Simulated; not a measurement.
# NiPt3: structure and electronic properties

Aim: for NiPt3, relax cell and atoms and repeat the electronic structure at other levels of theory.

Computed with an electronic-structure code (DFT PBE, scalar-relativistic, plane waves, PAW, unless a step's input says otherwise).

## 1. Starting point

It takes space group Pm-3m (No. 221, cubic). The conventional cell has a = 3.855 Å, b = 3.855 Å, c = 3.855 Å, α = 90.00°, β = 90.00°, γ = 90.00°. Ni (site symmetry m-3m) is surrounded by 12 Pt at 2.73 Å. Pt (site symmetry 4/mmm) is surrounded by 4 Ni at 2.73 Å and 8 Pt at 2.73 Å.

Coordinates:

```
Ni Pt
1.0
     3.85504    0.00000    0.00000
     0.00000    3.85504    0.00000
     0.00000    0.00000    3.85504
Ni Pt
1 3
Direct
  0.00000 0.00000 0.00000
  0.00000 0.50000 0.50000
  0.50000 0.00000 0.50000
  0.50000 0.50000 0.00000
```

The structure comes from the Materials Project (structure only).

## 2. A first look at the start

Contents of input.yaml:

```yaml
crystal:
  lattice:
    - [3.8550366, 0.0, 0.0]
    - [0.0, 3.8550366, 0.0]
    - [0.0, 0.0, 3.8550366]
  atoms:
    - { symbol: Ni, position: [0.0, 0.0, 0.0], spin: 2.0 }
    - { symbol: Pt, position: [0.0, 0.5, 0.5] }
    - { symbol: Pt, position: [0.5, 0.0, 0.5] }
    - { symbol: Pt, position: [0.5, 0.5, 0.0] }
basis:
  ecutwfc: 420
kpoints:
  mp_grid: { grid: [6, 6, 6] }
hamiltonian:
  xc: pbe
scf:
  occupations: { method: gaussian, width: 0.1 }
  lower_state_search: "off"
output:
  forces: true
  stress: true
  eigenvalues: true
  populations: true
magnetization:
  spin_polarized: true
```

On the command line:

```
$ dft run input.yaml --threads 2 --pin off --max-ram 5120MiB --backend cpu --events-out ev --progress --plain --runs-dir out
```

Standard output, cut to the lines that bear on the results:

```text
Warning: RAYON_NUM_THREADS=2 ignored (pool sized by the plan → 2); use --threads N
[...]
Pseudopotentials: kind: paw
Pseudopotential: Ni, paw, valence charge 18, recommended cutoff 420 eV (normal), Ni.paw
Pseudopotential: Pt, paw, valence charge 18, recommended cutoff 420 eV (normal), Pt.paw
Functional definition: PBE
[...]
Crystal: 4 atoms, lattice volume = 57.291 Å³
Basis set: ecut = 420 eV, 1141 PW (Γ), exchange–correlation on 54×54×54 points (8 copies of the dense FFT grid, shifted against one another)
Bands: 45, of which v1, the nominal top of the filled ones, is band 36 counted from 1 (35 counted from 0)
Symmetry: 48 space group operations
Space group: Pm-3m (ITA 221), of the structure as read, at distance tolerance 3.9e-5 Å
Magnetic group: BNS 221.92 (UNI 1594), of the structure as read, at distance tolerance 3.9e-5 Å
k-points: 20 of 216
[...]
Starting moments: Σ|m| = 2 μB on 1 of 4 sites
[...]
SCF iter   1: F=—  HF=-43413.414021 eV  |F-HF|=—  |Δ(HF+E_count)|=         —  Δρ=2.22e-1 (↑6.27e-2 ↓2.22e-1)  dr2=3.58e1  dr2_m=6.45e0  M=0.214 μB ∫|m|=0.267 μB  β_m=0.30  ethr=3.10e-3  ⟨swp⟩=5.7  Hψ=5860  notcnv=0  defer=22
[...]
spin=Collinear: Kerker preconditioning applied to the charge; magnetization (m = ρ↑ − ρ↓) channel mixes plain (no charge-response kernel on spin).
[...]
SCF converged after 20 iterations
an eigenvalue changed by more than its tolerance at an iteration that met the thresholds in force, so the SCF went on 1 time: the last check found none over its tolerance
Magnetization: 0.9901 μB (36.4950 up, 35.5050 down)
Absolute magnetization: 1.0677 μB (∫|ρ↑−ρ↓|, with the PAW one-centre terms)
Spin contamination: 0.0207 ħ² per cell (⟨S²⟩ above its minimum at these occupations)
Per-site moments (μB) at R_I (Å): [(0.6238974821471874, 1.1244430401527121), (0.13325085655932545, 1.1244430401527121), (0.13325085655932564, 1.1244430401527121), (0.13325085655932567, 1.1244430401527121)]
Free energy (F): -43409.007263 eV
[...]
E sigma→0 (E₀):  -43408.988237 eV
Entropy (-TS):   -0.038051 eV (-9.513 meV/atom)
Fermi energy:    21.886783 eV
[...]
--- Forces (eV/Å), atoms counted from 1 ---
  atom   1  Ni    -0.00000000     0.00000000    -0.00000000
  atom   2  Pt     0.00000000     0.00000000     0.00000000
  atom   3  Pt     0.00000000    -0.00000000     0.00000000
  atom   4  Pt     0.00000000    -0.00000000     0.00000000
[...]
--- Stress (GPa, compression-positive) ---
        4.267327       0.000000       0.000000
       -0.000000       4.267327       0.000000
        0.000000       0.000000       4.267327
  P = ⅓ Tr σ = 4.2673 GPa (42.673 kbar)
--- Band table (eV; the first three rows and the last of 40) ---
[...]
--- Löwdin populations: 4 sites ---
  site symbol       q [e]    m [muB]
     0     Ni     17.5919     0.5973
     1     Pt     17.9111     0.1401
     2     Pt     17.9111     0.1401
     3     Pt     17.9111     0.1401
  spilling = 0.009374 (of n_electrons = 72.000000)
```

Wall time 7.5 s (2 threads of Arm Neoverse V1, shared host); peak memory 0.38 GiB.

Per atom:

```
atom  moment in the atom's sphere (μB)  Löwdin electrons
 Ni1                              0.62             17.59
 Pt2                              0.13             17.91
 Pt3                              0.13             17.91
 Pt4                              0.13             17.91
```

The Löwdin counts miss 0.67 of the 72 electrons, which the atomic orbitals do not span, so they are no charges.

Read-out: pressure 4.3 GPa, largest force 0.00 eV/Å, gap on this mesh none (metal). The gap decides the next run's mesh: 12×12×12 points.

## 3. Relaxing cell and atoms

Contents of input.yaml:

```yaml
crystal:
  lattice:
    - [3.8550366, 0.0, 0.0]
    - [0.0, 3.8550366, 0.0]
    - [0.0, 0.0, 3.8550366]
  atoms:
    - { symbol: Ni, position: [0.0, 0.0, 0.0], spin: 0.69 }
    - { symbol: Pt, position: [0.0, 0.5, 0.5], spin: 0.15 }
    - { symbol: Pt, position: [0.5, 0.0, 0.5], spin: 0.15 }
    - { symbol: Pt, position: [0.5, 0.5, 0.0], spin: 0.15 }
basis:
  ecutwfc: 420
kpoints:
  mp_grid: { grid: [12, 12, 12] }
hamiltonian:
  xc: pbe
scf:
  occupations: { method: gaussian, width: 0.1 }
output:
  forces: true
  stress: true
  eigenvalues: true
  populations: true
magnetization:
  spin_polarized: true
relax:
  adjacent_minimum: "off"
  f_tol: 0.005
  max_steps: 80
  cell: { stress_tol: 0.05 }
```

On the command line:

```
$ dft run input.yaml --threads 2 --pin off --max-ram 5120MiB --backend cpu --events-out ev --progress --plain --runs-dir out
```

Standard output:

```text
Warning: RAYON_NUM_THREADS=2 ignored (pool sized by the plan → 2); use --threads N
Engine: dft, aarch64-unknown-linux-gnu
[... 4 set-up lines as earlier in the session ...]
  parameter kappa = 0.804
  parameter beta = 0.06672455060314922
  exchange = pbe_x(kappa = kappa, mu = beta*pi^2/3)
  correlation = pbe_c(beta = beta)
Crystal: 4 atoms, lattice volume = 57.291 Å³
Basis set: ecut = 420 eV, 1141 PW (Γ), exchange–correlation on 54×54×54 points (8 copies of the dense FFT grid, shifted against one another)
Bands: 44, of which v1, the nominal top of the filled ones, is band 36 counted from 1 (35 counted from 0)
[... 2 set-up lines as earlier in the session ...]
Magnetic group: BNS 221.92 (UNI 1594), of the structure as read, at distance tolerance 3.9e-5 Å
k-points: 84 of 1728
Non-local potential: Ni, projectors of the file, l = 0: 3, l = 1: 2, l = 2: 3, l = 3: 1
Non-local potential: Pt, projectors of the file, l = 0: 3, l = 1: 2, l = 2: 2, l = 3: 1
PAW form: soft (Blöchl's): semilocal exchange-correlation on the pseudo side does not see the compensation charge
PAW one-centre angular grid: Ni, 590 points (default); XC on 64 Gauss nodes
PAW one-centre angular grid: Pt, 590 points (default); XC on 64 Gauss nodes
Initial density: superposition of atomic densities (chi_scale 0.1, normalization cell)
Starting moments: Σ|m| = 1.14 μB on 4 of 4 sites
Initial wavefunctions: pseudopotential atomic-orbital guess
Functional: x = pbe(κ = 0.804, μ = 0.2195149727645171), c = pbe(β = 0.06672455060314922)
SCF iter   1: F=—  HF=-43407.919533 eV  |F-HF|=—  |Δ(HF+E_count)|=         —  Δρ=4.79e-2 (↑4.79e-2 ↓4.54e-2)  dr2=5.61e0  dr2_m=1.93e-2  M=1.007 μB ∫|m|=1.042 μB  β_m=0.30  ethr=3.10e-3  ⟨swp⟩=5.6  Hψ=23542  notcnv=0  defer=70
Mixer restart at iter 1: flushing history
preconditioner: auto → Kerker (q_TF=auto, 2.834 Å⁻¹)  [metal: Δε(μ)=0.001 eV  Ē_g=8.761 eV  σ=0.100 eV  W_gap=0.00  n_scr=26 (ndim 8)  ℏωp=31.0 eV  f_vac=0.000  D(μ)=6.63/eV (n_scr^D=80)]
spin=Collinear: Kerker preconditioning applied to the charge; magnetization (m = ρ↑ − ρ↓) channel mixes plain (no charge-response kernel on spin).
SCF iter   2: F=—  HF=-43408.547270 eV  |F-HF|=—  |Δ(HF+E_count)|=   6.28e-1  Δρ=3.29e-2 (↑3.29e-2 ↓3.27e-2)  dr2=3.05e0  dr2_m=6.82e-3  M=0.983 μB ∫|m|=1.031 μB  β_m=0.64  ethr=3.10e-3  ⟨swp⟩=2.0  Hψ=9693  notcnv=0  defer=383
SCF iter   3: F=—  HF=-43409.136674 eV  |F-HF|=—  |Δ(HF+E_count)|=   5.89e-1  Δρ=2.46e-2 (↑1.39e-2 ↓2.46e-2)  dr2=9.48e-1  dr2_m=1.74e-2  M=0.847 μB ∫|m|=0.937 μB  β_m=0.64  ethr=3.10e-3  ⟨swp⟩=2.2  Hψ=11969  notcnv=0  defer=382
SCF iter   4: F=—  HF=-43408.991910 eV  |F-HF|=—  |Δ(HF+E_count)|=   1.45e-1  Δρ=1.21e-2 (↑1.21e-2 ↓1.05e-2)  dr2=1.26e-1  dr2_m=4.47e-4  M=0.905 μB ∫|m|=0.991 μB  β_m=0.68  ethr=1.32e-3  ⟨swp⟩=2.1  Hψ=10617  notcnv=0  defer=383
SCF iter   5: F=—  HF=-43409.007552 eV  |F-HF|=—  |Δ(HF+E_count)|=         —  Δρ=1.22e-2 (↑4.91e-3 ↓1.22e-2)  dr2=7.95e-2  dr2_m=9.86e-3  M=0.995 μB ∫|m|=1.082 μB  β_m=0.68  ethr=1.75e-4  ⟨swp⟩=2.0  Hψ=14290  notcnv=0  defer=379
Mixer restart at iter 5: flushing history
SCF iter   6: F=—  HF=-43409.052603 eV  |F-HF|=—  |Δ(HF+E_count)|=   4.51e-2  Δρ=7.19e-3 (↑6.44e-3 ↓7.19e-3)  dr2=6.57e-2  dr2_m=1.20e-4  M=0.940 μB ∫|m|=1.030 μB  β_m=0.54  ethr=1.10e-4  ⟨swp⟩=2.0  Hψ=14397  notcnv=0  defer=379
SCF iter   7: F=—  HF=-43409.027885 eV  |F-HF|=—  |Δ(HF+E_count)|=   2.47e-2  Δρ=4.33e-3 (↑1.61e-3 ↓4.33e-3)  dr2=5.66e-3  dr2_m=3.99e-3  M=1.012 μB ∫|m|=1.104 μB  β_m=0.65  ethr=9.13e-5  ⟨swp⟩=2.0  Hψ=14943  notcnv=0  defer=379
SCF iter   8: F=—  HF=-43409.031902 eV  |F-HF|=—  |Δ(HF+E_count)|=   4.02e-3  Δρ=4.27e-3 (↑1.18e-3 ↓4.27e-3)  dr2=1.09e-2  dr2_m=1.55e-3  M=1.043 μB ∫|m|=1.139 μB  β_m=0.77  ethr=7.86e-6  ⟨swp⟩=2.1  Hψ=9368  notcnv=0  defer=379
SCF iter   9: F=—  HF=-43409.031594 eV  |F-HF|=—  |Δ(HF+E_count)|=   3.08e-4  Δρ=1.51e-3 (↑5.13e-4 ↓1.51e-3)  dr2=1.48e-3  dr2_m=1.53e-4  M=1.031 μB ∫|m|=1.128 μB  β_m=0.80  ethr=7.86e-6  ⟨swp⟩=2.0  Hψ=8477  notcnv=0  defer=379
SCF iter  10: F=—  HF=-43409.031549 eV  |F-HF|=—  |Δ(HF+E_count)|=   4.51e-5  Δρ=6.91e-4 (↑1.26e-4 ↓6.91e-4)  dr2=1.95e-4  dr2_m=6.63e-5  M=1.031 μB ∫|m|=1.129 μB  β_m=0.78  ethr=2.05e-6  ⟨swp⟩=2.0  Hψ=8389  notcnv=0  defer=379
SCF iter  11: F=—  HF=-43409.031546 eV  |F-HF|=—  |Δ(HF+E_count)|=   3.08e-6  Δρ=9.83e-5 (↑6.40e-5 ↓9.83e-5)  dr2=8.12e-7  dr2_m=3.32e-6  M=1.030 μB ∫|m|=1.128 μB  β_m=0.89  ethr=2.71e-7  ⟨swp⟩=2.0  Hψ=8856  notcnv=0  defer=379
SCF iter  12: F=—  HF=-43409.031545 eV  |F-HF|=—  |Δ(HF+E_count)|=   5.75e-7  Δρ=1.07e-5 (↑6.75e-6 ↓1.07e-5)  dr2=6.48e-8  dr2_m=3.27e-8  M=1.030 μB ∫|m|=1.128 μB  β_m=0.95  ethr=1.13e-9  ⟨swp⟩=2.0  Hψ=13508  notcnv=0  defer=379
SCF iter  13: F=—  HF=-43409.031545 eV  |F-HF|=—  |Δ(HF+E_count)|=   2.57e-9  Δρ=6.93e-6 (↑3.22e-6 ↓6.93e-6)  dr2=1.85e-8  dr2_m=1.18e-8  M=1.030 μB ∫|m|=1.129 μB  β_m=0.97  ethr=8.99e-11  ⟨swp⟩=1.0  Hψ=7392  notcnv=0  defer=379
SCF iter  14: F=—  HF=-43409.031545 eV  |F-HF|=—  |Δ(HF+E_count)|=  9.39e-10  Δρ=4.83e-6 (↑1.97e-6 ↓4.83e-6)  dr2=5.37e-9  dr2_m=5.81e-9  M=1.030 μB ∫|m|=1.129 μB  β_m=0.99  ethr=2.57e-11  ⟨swp⟩=1.1  Hψ=7429  notcnv=0  defer=379
SCF iter  15: F=-43409.031545 eV  HF=-43409.031545 eV  |F-HF|=6.84e-10  |Δ(HF+E_count)|=  2.18e-11  Δρ=7.35e-7 (↑4.34e-7 ↓7.35e-7)  dr2=7.46e-10  dr2_m=1.35e-11  M=1.030 μB ∫|m|=1.129 μB  ethr=7.45e-12  ⟨swp⟩=7.4  Hψ=23347  notcnv=0
SCF 1 converged in 15 iterations: F = -43409.031545 eV  dr2 = 7.46e-10
relax step   1: F+E_penalty+E_count = -43409.03154518 eV  Δ(F+E_penalty+E_count) = +0.000e0 eV  max|allowed force component| = 5.933e-29 eV/Å  Δτ_max = 0.0000 Å  P = +4.183 GPa  Ω = 57.291 Å³  (15 SCF iters, dr2 threshold 1.00e-7 eV, accepted)
[... 19 lines left out ...]
relax step   2: F+E_penalty+E_count = -43409.03040707 eV  Δ(F+E_penalty+E_count) = +1.138e-3 eV  max|allowed force component| = 2.519e-29 eV/Å  Δτ_max = 0.0000 Å  P = -3.909 GPa  Ω = 59.320 Å³  energy of the carried Pulay correction = -9.616e-4 eV  (10 SCF iters, dr2 threshold 4.00e-7 eV, rejected (line search))
[... 18 lines left out ...]
relax step   3: F+E_penalty+E_count = -43409.04378223 eV  Δ(F+E_penalty+E_count) = -1.224e-2 eV  max|allowed force component| = 1.395e-29 eV/Å  Δτ_max = 0.0000 Å  P = -0.037 GPa  Ω = 58.292 Å³  energy of the carried Pulay correction = -4.788e-4 eV  (13 SCF iters, accepted)
[... 15 lines left out ...]
relax step   4: F+E_penalty+E_count = -43409.04423751 eV  Δ(F+E_penalty+E_count) = -4.553e-4 eV  max|allowed force component| = 2.439e-29 eV/Å  Δτ_max = 0.0000 Å  P = -0.047 GPa  Ω = 58.292 Å³  stress off target by 4.66e-2 GPa  SCF on the basis re-selected at this cell (its energy is not comparable with the rows above)  (11 SCF iters)
basis re-selected at this cell: Δ(F+E_penalty+E_count) = -4.553e-4 eV, ΔP = -0.010 GPa vs the last step (what re-selecting the basis moved, of the pressure what is left beyond the Pulay correction that the steps carried, after the strain that the cell walked since its last selection, with what the two solves' SCF thresholds leave and, on support functions, any second-order correction that the steps lacked; it is no measure of the basis error at this ecutwfc). This SCF's stress stands 4.66e-2 GPa from its target on what of the cell is left free (relax.cell.stress_tol is 5.00e-2 GPa) and its largest allowed force component is 2.44e-29 eV/Å (relax.f_tol is 5.00e-3 eV/Å): within both
SCF converged after 11 iterations
Magnetization: 1.0653 μB (36.5326 up, 35.4674 down)
Absolute magnetization: 1.1692 μB (∫|ρ↑−ρ↓|, with the PAW one-centre terms)
Spin contamination: 0.0263 ħ² per cell (⟨S²⟩ above its minimum at these occupations)
Per-site moments (μB) at R_I (Å): [(0.6963189263517708, 1.1309570870218448), (0.13833539881342966, 1.1309570870218448), (0.13833539881342913, 1.1309570870218448), (0.13833539881342954, 1.1309570870218448)]
Free energy (F): -43409.044238 eV
Harris-Foulkes:  -43409.044238 eV  (|F-HF|=7.28e-12)
Internal energy: -43409.009130 eV  (E = F + TS)
E sigma→0 (E₀):  -43409.026684 eV
Entropy (-TS):   -0.035108 eV (-8.777 meV/atom)
Fermi energy:    21.361841 eV
--- Per-component energies (eV) ---
  E_band       = -714.832019
  E_kinetic    = 2192.994636
  E_local      = -8152.920698  (includes V_loc(G=0)·N_el)
  E_nonlocal   = 1238.785989
  E_hartree    = 3210.126538
  E_xc         = -869.424883
  E_vxc        = -1016.903313  (∫ρ·V_xc dr)
  E_paw        = -29995.005524  (= ΣΔE_a)
  E_vpaw       = -1397.042999  (= ΣTr[D̂ρ^β])
  E_aug_tail   = 0.001131  (compensation charges beyond the density's cutoff)
  E_ewald      = -11033.566319
  E_smearing   = -0.035108  (= −TS)
  E_closure    = 0.000000  (closes the sum)
  Σ components = -43409.044238   (vs F -43409.044238, Δ=0.00e0)
--- Forces (eV/Å), atoms counted from 1 ---
  atom   1  Ni    -0.00000000    -0.00000000    -0.00000000
  atom   2  Pt     0.00000000    -0.00000000    -0.00000000
  atom   3  Pt     0.00000000    -0.00000000    -0.00000000
  atom   4  Pt    -0.00000000     0.00000000     0.00000000
  max |Σ_I F_I| component: 7.89e-30 eV/Å
--- Stress (GPa, compression-positive) ---
       -0.046632      -0.000000       0.000000
       -0.000000      -0.046632       0.000000
        0.000000       0.000000      -0.046632
  P = ⅓ Tr σ = -0.0466 GPa (-0.466 kbar)
--- Band table (eV; the first three rows and the last of 168) ---
  k-point 0 ↑: bands = ["-82.0057", "-77.1697", "-77.1305", "-77.1305", "-42.4009", "-42.4009", "-42.4009", "-31.5756", "-31.5756", "-31.5756", "-31.3177", "-31.3177", "-31.3177", "-31.2148", "-31.2148", "-31.2148", "11.5950", "14.2668", "15.2881", "15.2881", "15.2881", "15.3219", "15.3219", "18.2700", "18.2700", "18.2700", "19.9522", "19.9522", "20.9919", "20.9919", "21.0087", "21.0087", "21.0087", "21.5717", "22.0144", "22.0144", "22.0144", "23.2457", "23.2457", "23.2457", "29.9578", "29.9578", "30.6785", "32.3303"]
[... 3 lines left out ...]
--- Relaxed structure (3 steps of the walk, 2 accepted, 1 SCFs on fresh bases) ---
  F+E_penalty+E_count = -43409.04423751 eV   max|allowed force component| = 2.439e-29 eV/Å   (the final SCF, on the basis selected at the relaxed cell)
  cell:  # Å, volume = 58.2923 Å³
    - [3.8773693355836643, -5.617295671129437e-35, 1.2839532962581572e-34]
    - [-1.2037062152420224e-34, 3.8773693355836643, 9.62964972193618e-35]
    - [1.2839532962581572e-34, 9.62964972193618e-35, 3.8773693355836643]
  atoms:
    - { symbol: Ni, position: [2.4848502660053667e-48, 3.5497860942933817e-48, -1.0649358282880147e-48] }
    - { symbol: Pt, position: [-4.673863648538223e-47, 0.5, 0.5] }
    - { symbol: Pt, position: [0.5, -2.2012890152319323e-47, 0.5] }
    - { symbol: Pt, position: [0.5, 0.5, 4.6131918896191297e-48] }
--- Löwdin populations: 4 sites ---
  site symbol       q [e]    m [muB]
     0     Ni     17.5839     0.6677
     1     Pt     17.9190     0.1455
     2     Pt     17.9190     0.1455
     3     Pt     17.9190     0.1455
  spilling = 0.009156 (of n_electrons = 72.000000)
```

Wall time 70 s (2 threads of Arm Neoverse V1, shared host); peak memory 0.58 GiB.

Relaxation path:

```csv
step,energy from step 1 (eV/cell),largest force component (eV/Å),pressure (GPa),volume (Å³)
1,0.0000,0.0000,4.18,57.29
2,0.0011,0.0000,-3.91,59.32
3,-0.0122,0.0000,-0.04,58.29
4,-0.0127,0.0000,-0.05,58.29
```

Step 1 is the start. Step 4 repeats the geometry before it on a plane-wave basis chosen anew for that cell, so its energy need not be comparable with the rows above. Step 2 was tried and not accepted.

|  | before | after | change |
| --- | --- | --- | --- |
| a (Å) | 3.855 | 3.877 | +0.6 % |
| b (Å) | 3.855 | 3.877 | +0.6 % |
| c (Å) | 3.855 | 3.877 | +0.6 % |
| volume (Å³/atom) | 14.32 | 14.57 | +1.7 % |
| shortest distance (Å) | 2.726 | 2.742 | +0.6 % |
| space group (0.01 Å) | Pm-3m | Pm-3m | same |

Forces and stress were held to the start's 48 operations: a distortion of lower symmetry was not tested.

Site by site:

```
atom  moment in the atom's sphere (μB)  Löwdin electrons
 Ni1                              0.70             17.58
 Pt2                              0.14             17.92
 Pt3                              0.14             17.92
 Pt4                              0.14             17.92
```

The Löwdin counts miss 0.66 of the 72 electrons, which the atomic orbitals do not span, so they are no charges.

[end of part 1 of 2]
